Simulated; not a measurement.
# TiC (Fm-3m): calculation of the elastic constants, by script

Aim: a calculation of the elastic constants, for TiC (Fm-3m), run from a script.

The COD entry's cell or inner coordinates are ideal or old and differ from later refinements, so a difference from it is no clean test against experiment.

Computed with the Python package of the program. Level of theory: DFT PBE, plane waves, PAW.

**The experiment to reproduce.**

From “Reflectance spectral studies of spark plasma sintered tungsten carbide pellet”, 2024, arxiv:2411.15754, for a ceramic of TiC: lattice constant a 4.325 Å.

How close the calculation comes is told below.

### 1 The structure

Symmetry: Fm-3m, No. 225, cubic system. The conventional cell has a = 4.319 Å, b = 4.319 Å, c = 4.319 Å, α = 90.00°, β = 90.00°, γ = 90.00°. Around Ti (site symmetry m-3m) lie 6 C at 2.16 Å. C (site symmetry m-3m) has 6 Ti at 2.16 Å as nearest neighbours.

Input file tic.extxyz:

```xyz
2
Lattice="0.0 2.1593 2.1593 2.1593 0.0 2.1593 2.1593 2.1593 0.0" Properties=species:S:1:pos:R:3 pbc="T T T"
Ti    0.00000000    0.00000000    0.00000000
C     2.15930000    2.15930000    2.15930000
```

### 2 The code

tic_elastic.py

```python
'''Elastic constants of TiC.'''

from dataclasses import replace
import warnings

import dft
import numpy as np

warnings.simplefilter('ignore', dft.DeckWarning)

crystal = dft.Crystal.from_extxyz('tic.extxyz')

setup = (
    crystal.calculation()
    .functional('pbe')
    .occupations('fermi_dirac', width=0.1)
    .pseudopotentials('paw')
    .kpoints(17, 17, 17)
)
# first bring the cell to zero stress
rest = setup.relax(cell=True).run().lattice
relaxed = dft.Crystal(lattice=dft.Lattice.of(rest.cell_ang))
for site in rest.sites:
    relaxed = relaxed.atom(site.symbol, site.position_frac)
setup = replace(setup, crystal=relaxed)
print('relaxed volume {:.3f} A^3'.format(abs(np.linalg.det(rest.cell_ang))))
res = setup.elastic('relaxed_ion', amplitude=0.005).run()
elastic = res.elastic

print(np.array2string(np.round(elastic.c_gpa, 1) + 0.0, suppress_small=True))
print('Voigt stress of the unstrained cell (GPa, tension positive):', np.round(elastic.sigma0_gpa, 3) + 0.0)
print('smallest eigenvalue of C:', round(elastic.stability.min_eigenvalue_gpa, 1), 'GPa; tensor positive definite:', elastic.stability.min_eigenvalue_gpa > 0)
# averaged moduli need a positive definite tensor
if elastic.stability.min_eigenvalue_gpa > 0:
    for name, value in elastic.moduli.to_plain().items():
        print(f'{name:14s} {value:9.3f}')
```

### 3 The calls as engine input

The engine receives this input (first run):

```yaml
crystal:
  lattice:
    - [0.0, 2.1593, 2.1593]
    - [2.1593, 0.0, 2.1593]
    - [2.1593, 2.1593, 0.0]
  atoms:
    - { symbol: Ti, position: [0.0, 0.0, 0.0] }
    - { symbol: C, position: [0.5, 0.5, 0.5] }
kpoints:
  mp_grid:
    grid: [17, 17, 17]
hamiltonian:
  xc: pbe
  pseudopotentials:
    kind: paw
scf:
  occupations:
    method: fermi_dirac
    width: 0.1
relax:
  cell: {}
```

### 4 Launch

On the command line:

```
$ python tic_elastic.py
```

Log:

```text
relaxed volume 20.338 A^3
[[509.2 121.2 121.2   0.    0.    0. ]
 [121.2 509.2 121.2   0.    0.    0. ]
 [121.2 121.2 509.2   0.    0.    0. ]
 [  0.    0.    0.  168.1   0.    0. ]
 [  0.    0.    0.    0.  168.1   0. ]
 [  0.    0.    0.    0.    0.  168.1]]
Voigt stress of the unstrained cell (GPa, tension positive): [-0.025 -0.025 -0.025  0.     0.     0.   ]
smallest eigenvalue of C: 168.1 GPa; tensor positive definite: True
k_voigt_gpa      250.494
k_reuss_gpa      250.494
k_hill_gpa       250.494
g_voigt_gpa      178.469
g_reuss_gpa      177.592
g_hill_gpa       178.031
youngs_gpa       431.797
poisson            0.213
```

It took 82 s on 1 thread of Arm Neoverse V1, shared host; peak memory 0.56 GiB.

### 5 Inputs of later runs

The engine's inputs for the other runs:

Run 2, against run 1:

```diff
@@ -3,3 +3,3 @@
-    - [0.0, 2.1593, 2.1593]
-    - [2.1593, 0.0, 2.1593]
-    - [2.1593, 2.1593, 0.0]
+    - [-1.528611609868677e-34, 2.1664883951996865, 2.1664883951996865]
+    - [2.1664883951996865, 9.299053960034451e-34, 2.1664883951996865]
+    - [2.1664883951996865, 2.1664883951996865, 1.401227309046288e-34]
@@ -7,2 +7,2 @@
-    - { symbol: Ti, position: [0.0, 0.0, 0.0] }
-    - { symbol: C, position: [0.5, 0.5, 0.5] }
+    - { symbol: Ti, position: [-1.6351926849951186e-34, 1.4122118643139655e-34, 7.432694022706376e-36] }
+    - { symbol: C, position: [0.49999999999999994, 0.49999999999999994, 0.49999999999999994] }
@@ -20,2 +20,3 @@
-relax:
-  cell: {}
+elastic:
+  mode: relaxed_ion
+  amplitude: 0.005
```

A comment line of the script is reworded here; the code is as run.

### 6 The runs side by side

From the records of these 2 runs:

| run | kind of run | energy from run 1 (meV/atom) | final volume (Å³/atom) | pressure (GPa) | SCF cycles in all | CPU time (s) |
| --- | --- | --- | --- | --- | --- | --- |
| 1 | relaxation | 0.00 | 10.17 | 0.02 | 26 | 10 |
| 2 | elastic constants | 0.00 | 10.17 | 0.02 | 49 | 69 |

Energies are free energies F = E - TS of the smeared occupations. 

### 7 How the relaxation of run 1 went

Step by step:

```csv
step,energy from step 1 (eV/cell),largest force component (eV/Å),pressure (GPa),volume (Å³)
1,0.0000,0.0000,2.57,20.14
2,-0.0013,0.0000,0.32,20.31
3,-0.0013,0.0000,0.00,20.34
4,-0.0016,0.0000,0.02,20.34
```

Step 1 is the start. Step 4 repeats the geometry before it on a plane-wave basis chosen anew for that cell, so its energy need not be comparable with the rows above.

Lengths and angles in the start's conventional setting:

|  | before | after | change |
| --- | --- | --- | --- |
| a (Å) | 4.319 | 4.333 | +0.3 % |
| b (Å) | 4.319 | 4.333 | +0.3 % |
| c (Å) | 4.319 | 4.333 | +0.3 % |
| volume (Å³/atom) | 10.07 | 10.17 | +1.0 % |
| shortest distance (Å) | 2.159 | 2.166 | +0.3 % |
| space group (0.01 Å) | Fm-3m | Fm-3m | same |

The run keeps the 48 symmetry operations of the start, so it could not have lowered the symmetry.

### 8 Elastic constants

C in GPa, Voigt order xx yy zz yz xz xy:

```
509.2 121.2 121.2   0.0   0.0   0.0
121.2 509.2 121.2   0.0   0.0   0.0
121.2 121.2 509.2   0.0   0.0   0.0
  0.0   0.0   0.0 168.1   0.0   0.0
  0.0   0.0   0.0   0.0 168.1   0.0
  0.0   0.0   0.0   0.0   0.0 168.1
```

Its eigenvalues (GPa): 168.1, 168.1, 168.1, 388.0, 388.0, 751.5.

### 9 What came out

```
                                                  quantity                                                                      value
                                             runs compared                                                                          2
                          moves of the relaxation of run 1                                                                          2
energy gained in run 1 (ahead of the last change of basis)                                                               0.6 meV/atom
                     last largest force component of run 1                                                                0.0000 eV/Å
                        relaxed conventional cell of run 1  a = 4.333 Å, b = 4.333 Å, c = 4.333 Å, α = 90.00°, β = 90.00°, γ = 90.00°
                           space group at the end of run 1                                                                      Fm-3m
                                       bulk modulus (Hill)                                                                  250.5 GPa
                                      shear modulus (Hill)                                                                  178.0 GPa
                                     least eigenvalue of C                                                                  168.1 GPa
```

What this shows: In CPU time, run 2 (elastic constants) cost about 7 times as much as run 1 (relaxation). A measured lattice constant a of TiC is 4.325 Å (ceramic; “Reflectance spectral studies of spark plasma sintered tungsten carbide pellet”, 2024, arxiv:2411.15754); the calculated 4.333 Å misses it by +0.2 %. That is the cell relaxed with PBE, without thermal expansion or zero-point motion. In run 1, the volume grew by 1.0 % over 2 moves, and the space group stayed Fm-3m. C is positive definite: mechanically stable against homogeneous strain. The ratio K/G is 1.41, on the brittle side of Pugh's 1.75. Caveats:
- No spin polarisation was allowed.
- A positive definite tensor excludes instabilities under uniform strain alone; phonons elsewhere in the zone can still be imaginary.
- Of the deposited cell: the entry's cell lengths or inner coordinates differ somewhat from later room-temperature determinations.
- Shear constants of a metal converge slowly with the k-point mesh and can be wrong in sign on a coarse one; the constants belong to the cell that was strained.
